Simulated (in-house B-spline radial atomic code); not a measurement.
# Md⁹⁰⁺: ionisation energy by several methods

Aim: the ionisation energy of Md⁹⁰⁺ by several methods, each as the difference of two self-consistent energies (Md⁹⁰⁺ and the next ion, [He] 2s2 2p6).

The numbers are computed with in-house B-spline radial atomic code version 1 (scalar-relativistic (X2C), several functionals, spin-polarised; spherical all-electron atom at the radial basis limit), except any that are marked as measured or tabulated.

### 1 The atom as given

| Item | Value |
| --- | --- |
| element | mendelevium (Z = 101) |
| charge | +90 |
| electrons | 11 |
| configuration | [Ne] 3s1 |
| nucleus | Fermi, rms radius 5.892 fm |

Outer shells as boxes (Hund's rule):

[Ne] 3s1
```
[Ne] core
3s [↑ ]
```

Where spins are not typed, each open shell is filled with up spins first.

### 2 M06-L

Input settings:

```ini
Z = 101
electrons = 11.0
configuration = [Ne] 3s1
hamiltonian = x2c
method = m06l
spin_polarised = True
nucleus = fermi
rms_radius = 5.892056891708521
mass_number = 258
atomic_mass = 258.098433634
speed_of_light = 137.035999084
```

From the run's result record (rounded, not every field):

```text
{
  "status": "converged",
  "scf [iteration, energy, orbital gradient]": [
    [1, -23169.9338108, 0.399],
    [2, -23169.9504414, 0.00573],
    [3, -23169.9506814, 0.00263],
    [4, -23169.9507172, 0.00127],
    [5, -23169.9505779, 0.00425],
    [6, -23169.9507017, 0.00318],
    [7, -23169.9507186, 0.00201],
    [8, -23169.9507143, 0.00338],
    [9, -23169.95072, 0.00213],
    [10, -23169.9507195, 0.00335],
    [11, -23169.9507281, 0.00164],
    [12, -23169.9507301, 0.000511],
    [13, -23169.9507283, 0.00198],
    [14, -23169.9507286, 0.0015],
    [15, -23169.9507296, 0.00125],
    [16, -23169.9507305, 0.000348],
    [17, -23169.9507305, 0.000325],
    [18, -23169.9507306, 0.000136],
    [19, -23169.9507306, 0.000143],
    [20, -23169.9507306, 9.93e-05],
    [21, -23169.9507306, 4.15e-05],
    [22, -23169.9507306, 1.2e-05],
    [23, -23169.9507306, 6.96e-06],
    [24, -23169.9507306, 1.72e-06],
    [25, -23169.9507306, 2.24e-07]
  ],
  "energy [hartree]": {"total": -23169.9507306, "kinetic": 32678.4747725, "nuclear": -56988.9414079, "coulomb": 1374.22834991, "xc": -233.712445157},
  "orbitals [hartree, bohr; first row names the columns]": [
    ["name", "occ", "eps", "<r>", "<r^2>", "<1/r>", "r_max"],
    ["1s up", 1.0, -5715.6951, 0.010796, 0.00017207, 175.29, 0.0056474],
    ["1s down", 1.0, -5715.0731, 0.010797, 0.00017209, 175.27, 0.005649],
    ["2s up", 1.0, -1384.275, 0.047737, 0.0027737, 43.307, 0.041017],
    ["2s down", 1.0, -1383.9879, 0.047729, 0.0027718, 43.3, 0.041025],
    ["2p up", 3.0, -1186.8322, 0.045691, 0.0025734, 28.606, 0.035201],
    ["2p down", 3.0, -1186.5439, 0.045681, 0.0025714, 28.606, 0.035209],
    ["3s up", 1.0, -565.47058, 0.11839, 0.016171, 16.271, 0.11324]
  ],
  "sum_r [bohr^k]": {"-1": 625.0737, "1": 0.509568, "2": 0.03749541},
  "radius_at_0.001 [bohr]": 0.3531,
  "radius_enclosing [bohr]": {"0.5": 0.03947, "0.9": 0.08945, "0.99": 0.1696},
  "slater [hartree]": {
    "F0(2p up,2p up)": 19.985,
    "F2(2p up,2p up)": 9.2556,
    "F0(2p up,2p down)": 19.986,
    "F2(2p up,2p down)": 9.2566,
    "F0(2p up,3s up)": 9.9842,
    "G1(2p up,3s up)": 1.1021,
    "F0(2p down,2p down)": 19.987,
    "F2(2p down,2p down)": 9.2575,
    "F0(2p down,3s up)": 9.9844,
    "F0(3s up,3s up)": 7.6131
  },
  "ionisation_energy [hartree]": 568.121287
}
```

It took 0.84 s on 1 thread, shared host.

The run also solves the next ion with the same method; the record keeps the difference, ionisation_energy. radius_at_0.001 is where the density falls to 0.001 electrons per bohr³. Meta-GGA runs start from a PBE run whose iterations are not counted.

Radial density 4πr²n(r) and radial functions P(r) = rR(r):

| r (bohr) | 4πr²n | 2p down | 3s up |
| --- | --- | --- | --- |
| 0.000856 | 53.41 | 0.0743 | 1.0776 |
| 0.00119 | 71.81 | 0.1147 | 1.2394 |
| 0.00164 | 93.28 | 0.1761 | 1.3949 |
| 0.00227 | 117.4 | 0.2733 | 1.5325 |
| 0.00315 | 140.8 | 0.4261 | 1.6196 |
| 0.00436 | 157.7 | 0.6595 | 1.6085 |
| 0.00603 | 161.8 | 1.0084 | 1.4384 |
| 0.00835 | 149.3 | 1.5125 | 1.0383 |
| 0.0116 | 126.5 | 2.2005 | 0.3535 |
| 0.0160 | 113.4 | 3.0171 | -0.5538 |
| 0.0222 | 129.1 | 3.8568 | -1.5073 |
| 0.0307 | 161.3 | 4.4164 | -2.0323 |
| 0.0425 | 159.2 | 4.3448 | -1.5671 |
| 0.0588 | 100.4 | 3.4541 | 0.1151 |
| 0.0814 | 39.34 | 2.0389 | 2.2627 |
| 0.113 | 15.64 | 0.7855 | 3.2846 |
| 0.156 | 6.097 | 0.1747 | 2.4231 |
| 0.216 | 0.8236 | 0.0173 | 0.9064 |
| 0.299 | 0.02232 | 0.0006 | 0.1494 |
| 0.414 | 6.575e-05 | 0.0000 | 0.0081 |

Clear maxima of the radial density (full grid of the record): 0.0060, 0.036 bohr.

### 3 exchange-only LDA

Changes to the settings of step 2:

```diff
@@ -4,3 +4,3 @@
 hamiltonian = x2c
-method = m06l
+method = lda,
 spin_polarised = True
```

Results of the run:

```text
{
  "status": "converged",
  "scf [iteration, energy, orbital gradient]": [
    [1, -23117.250108, 12.6],
    [2, -23151.063255, 0.614],
    [3, -23151.1218925, 0.292],
    [4, -23151.1351896, 0.139],
    [5, -23151.1390772, 0.00668],
    [6, -23151.1390862, 4.39e-07],
    [7, -23151.1390862, 2.73e-09]
  ],
  "energy [hartree]": {"total": -23151.1390862, "kinetic": 32643.6536451, "nuclear": -56953.588377, "coulomb": 1373.53798169, "xc": -214.742336005},
  "orbitals [hartree, bohr; first row names the columns]": [
    ["name", "occ", "eps", "<r>"],
    ["1s up", 1.0, -5706.7991, 0.010805],
    ["1s down", 1.0, -5706.2907, 0.010806],
    ["2s up", 1.0, -1380.853, 0.047806],
    ["2s down", 1.0, -1380.5114, 0.047797],
    ["2p up", 3.0, -1185.0537, 0.045711],
    ["2p down", 3.0, -1184.7526, 0.045697],
    ["3s up", 1.0, -565.3089, 0.11839]
  ],
  "sum_r [bohr^k]": {"-1": 624.6352, "1": 0.5098256, "2": 0.03753481},
  "ionisation_energy [hartree]": 568.400484
}
```

Wall time 0.17 s (1 thread, shared host).

### 4 fractional-occupation HF

Changes to the settings of step 3:

```diff
@@ -4,3 +4,3 @@
 hamiltonian = x2c
-method = lda,
+method = hf,
 spin_polarised = True
```

Results of the run:

```text
{
  "status": "converged",
  "scf [iteration, energy, orbital gradient]": [
    [1, -23133.1220688, 12.5],
    [2, -23167.3005897, 0.334],
    [3, -23167.3190557, 0.162],
    [4, -23167.3234304, 0.0791],
    [5, -23167.3247875, 0.00211],
    [6, -23167.3247884, 4.71e-06],
    [7, -23167.3247884, 2.98e-08]
  ],
  "energy [hartree]": {"total": -23167.3247884, "kinetic": 32663.8821961, "nuclear": -56974.3045415, "coulomb": 1374.16333278, "exact_exchange": -231.06577577},
  "orbitals [hartree, bohr; first row names the columns]": [
    ["name", "occ", "eps", "<r>"],
    ["1s up", 1.0, -5749.4258, 0.010787],
    ["1s down", 1.0, -5748.1476, 0.01079],
    ["2s up", 1.0, -1395.3344, 0.047695],
    ["2s down", 1.0, -1394.2098, 0.04774],
    ["2p up", 3.0, -1194.9773, 0.045686],
    ["2p down", 3.0, -1194.6111, 0.045682],
    ["3s up", 1.0, -568.34427, 0.1185]
  ],
  "sum_r [bohr^k]": {"-1": 624.8743, "1": 0.509618, "2": 0.03751141},
  "ionisation_energy [hartree]": 568.332391
}
```

It took 0.49 s on 1 thread, shared host.

### 5 PBE0

Changes to the settings of step 4:

```diff
@@ -4,3 +4,3 @@
 hamiltonian = x2c
-method = hf,
+method = pbe0
 spin_polarised = True
```

Results of the run:

```text
{
  "status": "converged",
  "scf [iteration, energy, orbital gradient]": [
    [1, -23137.1435653, 12.5],
    [2, -23171.4220687, 0.531],
    [3, -23171.4679669, 0.254],
    [4, -23171.4785021, 0.122],
    [5, -23171.4816328, 0.00514],
    [6, -23171.4816384, 9.33e-07],
    [7, -23171.4816384, 1.41e-09]
  ],
  "energy [hartree]": {"total": -23171.4816384, "kinetic": 32690.1133107, "nuclear": -57000.5551855, "coulomb": 1374.20491832, "exact_exchange": -57.7675762889, "xc": -177.477105669},
  "orbitals [hartree, bohr; first row names the columns]": [
    ["name", "occ", "eps", "<r>"],
    ["1s up", 1.0, -5721.3678, 0.010792],
    ["1s down", 1.0, -5720.7167, 0.010793],
    ["2s up", 1.0, -1385.4731, 0.047748],
    ["2s down", 1.0, -1384.9401, 0.047755],
    ["2p up", 3.0, -1187.9383, 0.045696],
    ["2p down", 3.0, -1187.6278, 0.045687],
    ["3s up", 1.0, -566.33779, 0.11839]
  ],
  "sum_r [bohr^k]": {"-1": 625.2368, "1": 0.509627, "2": 0.03750957},
  "ionisation_energy [hartree]": 568.755574
}
```

Wall time 0.27 s (1 thread, shared host).

### 6 PW91

Changes to the settings of step 5:

```diff
@@ -4,3 +4,3 @@
 hamiltonian = x2c
-method = pbe0
+method = pw91,pw91
 spin_polarised = True
```

Results of the run:

```text
{
  "status": "converged",
  "scf [iteration, energy, orbital gradient]": [
    [1, -23139.3616899, 12.5],
    [2, -23173.7432713, 0.603],
    [3, -23173.802039, 0.287],
    [4, -23173.8153743, 0.137],
    [5, -23173.819276, 0.00653],
    [6, -23173.8192849, 1.2e-06],
    [7, -23173.8192849, 1.93e-08]
  ],
  "energy [hartree]": {"total": -23173.8192849, "kinetic": 32700.30218, "nuclear": -57010.7896082, "coulomb": 1374.27239681, "xc": -237.604253487},
  "orbitals [hartree, bohr; first row names the columns]": [
    ["name", "occ", "eps", "<r>"],
    ["1s up", 1.0, -5712.409, 0.010794],
    ["1s down", 1.0, -5711.9581, 0.010794],
    ["2s up", 1.0, -1382.2355, 0.047766],
    ["2s down", 1.0, -1381.8994, 0.04776],
    ["2p up", 3.0, -1185.6662, 0.045697],
    ["2p down", 3.0, -1185.3741, 0.045687],
    ["3s up", 1.0, -565.72214, 0.11834]
  ],
  "sum_r [bohr^k]": {"-1": 625.3727, "1": 0.5096126, "2": 0.03750687},
  "ionisation_energy [hartree]": 568.929987
}
```

Run time: 0.16 s. Hardware: 1 thread, shared host.

### 7 BLYP

Changes to the settings of step 6:

```diff
@@ -4,3 +4,3 @@
 hamiltonian = x2c
-method = pw91,pw91
+method = b88,lyp
 spin_polarised = True
```

Results of the run:

```text
{
  "status": "converged",
  "scf [iteration, energy, orbital gradient]": [
    [1, -23139.8397655, 12.6],
    [2, -23174.231007, 0.603],
    [3, -23174.289557, 0.287],
    [4, -23174.3028465, 0.137],
    [5, -23174.3067364, 0.00651],
    [6, -23174.3067453, 1.07e-06],
    [7, -23174.3067453, 4.56e-09]
  ],
  "energy [hartree]": {"total": -23174.3067453, "kinetic": 32701.5985388, "nuclear": -57012.1005895, "coulomb": 1374.29142893, "xc": -238.096123536},
  "orbitals [hartree, bohr; first row names the columns]": [
    ["name", "occ", "eps", "<r>"],
    ["1s up", 1.0, -5712.4444, 0.010794],
    ["1s down", 1.0, -5711.995, 0.010794],
    ["2s up", 1.0, -1382.2245, 0.047765],
    ["2s down", 1.0, -1381.906, 0.047759],
    ["2p up", 3.0, -1185.6436, 0.045697],
    ["2p down", 3.0, -1185.364, 0.045685],
    ["3s up", 1.0, -565.73653, 0.11834]
  ],
  "sum_r [bohr^k]": {"-1": 625.3906, "1": 0.509596, "2": 0.03750216},
  "ionisation_energy [hartree]": 568.884041
}
```

It took 0.16 s on 1 thread, shared host.

### 8 B3LYP

Changes to the settings of step 7:

```diff
@@ -4,3 +4,3 @@
 hamiltonian = x2c
-method = b88,lyp
+method = b3lyp
 spin_polarised = True
```

Results of the run:

```text
{
  "status": "converged",
  "scf [iteration, energy, orbital gradient]": [
    [1, -23137.1041522, 12.5],
    [2, -23171.4060584, 0.549],
    [3, -23171.4545548, 0.263],
    [4, -23171.46566, 0.126],
    [5, -23171.4689495, 0.00544],
    [6, -23171.4689558, 8.14e-07],
    [7, -23171.4689558, 1.87e-09]
  ],
  "energy [hartree]": {"total": -23171.4689558, "kinetic": 32689.4826617, "nuclear": -56999.9327918, "coulomb": 1374.20935465, "exact_exchange": -46.2129606687, "xc": -189.015219637},
  "orbitals [hartree, bohr; first row names the columns]": [
    ["name", "occ", "eps", "<r>"],
    ["1s up", 1.0, -5719.4341, 0.010793],
    ["1s down", 1.0, -5718.8148, 0.010794],
    ["2s up", 1.0, -1384.7746, 0.047754],
    ["2s down", 1.0, -1384.2952, 0.047758],
    ["2p up", 3.0, -1187.5023, 0.045696],
    ["2p down", 3.0, -1187.2061, 0.045686],
    ["3s up", 1.0, -566.24825, 0.11837]
  ],
  "sum_r [bohr^k]": {"-1": 625.2276, "1": 0.5096164, "2": 0.03750612},
  "ionisation_energy [hartree]": 568.761828
}
```

It took 0.25 s on 1 thread, shared host.

### 9 Results

| method | rung | total energy (hartree) | ΔSCF (eV) | −ε highest (eV) | ΔSCF less tabulated (eV) |
| --- | --- | --- | --- | --- | --- |
| exchange-only LDA | LDA | -23151.1391 | 15467.0 | 15382.8 (3s up) | +67.0 |
| PW91 | GGA | -23173.8193 | 15481.4 | 15394.1 (3s up) | +81.4 |
| BLYP | GGA | -23174.3067 | 15480.1 | 15394.5 (3s up) | +80.1 |
| M06-L | meta-GGA | -23169.9507 | 15459.4 | 15387.2 (3s up) | +59.4 |
| PBE0 | global hybrid | -23171.4816 | 15476.6 | 15410.8 (3s up) | +76.6 |
| B3LYP | global hybrid | -23171.4690 | 15476.8 | 15408.4 (3s up) | +76.8 |
| fractional-occupation HF | Hartree-Fock | -23167.3248 | 15465.1 | 15465.4 (3s up) | +65.1 |

The tabulated ionisation energy is 15400 ± 300 eV (tabulated theoretical; NIST Atomic Spectra Database). M06-L comes nearest (+59.4 eV) and PW91 is farthest (+81.4 eV, 0.53 %). Mean absolute error by rung (exchange-only levels left out): GGA 80.75 eV, meta-GGA 59.37 eV, global hybrid 76.71 eV. The table's own uncertainty is as large as these misses, so the order means little. All methods miss on the same side by much the same amount, which points to something that they share. Relativistic terms that these runs lack can be as large as the gaps between close methods, so the nearest may be so by luck. Spin-orbit coupling is left out.

Cost against accuracy (CPU time on one thread of a shared host; * marks runs that also wrote radial tables):

| method | CPU time | miss (eV) |
| --- | --- | --- |
| PW91 | 0.16 s | +81.4 |
| BLYP | 0.16 s | +80.1 |
| exchange-only LDA* | 0.17 s | +67.0 |
| B3LYP | 0.25 s | +76.8 |
| PBE0* | 0.27 s | +76.6 |
| fractional-occupation HF* | 0.48 s | +65.1 |
| M06-L* | 0.84 s | +59.4 |
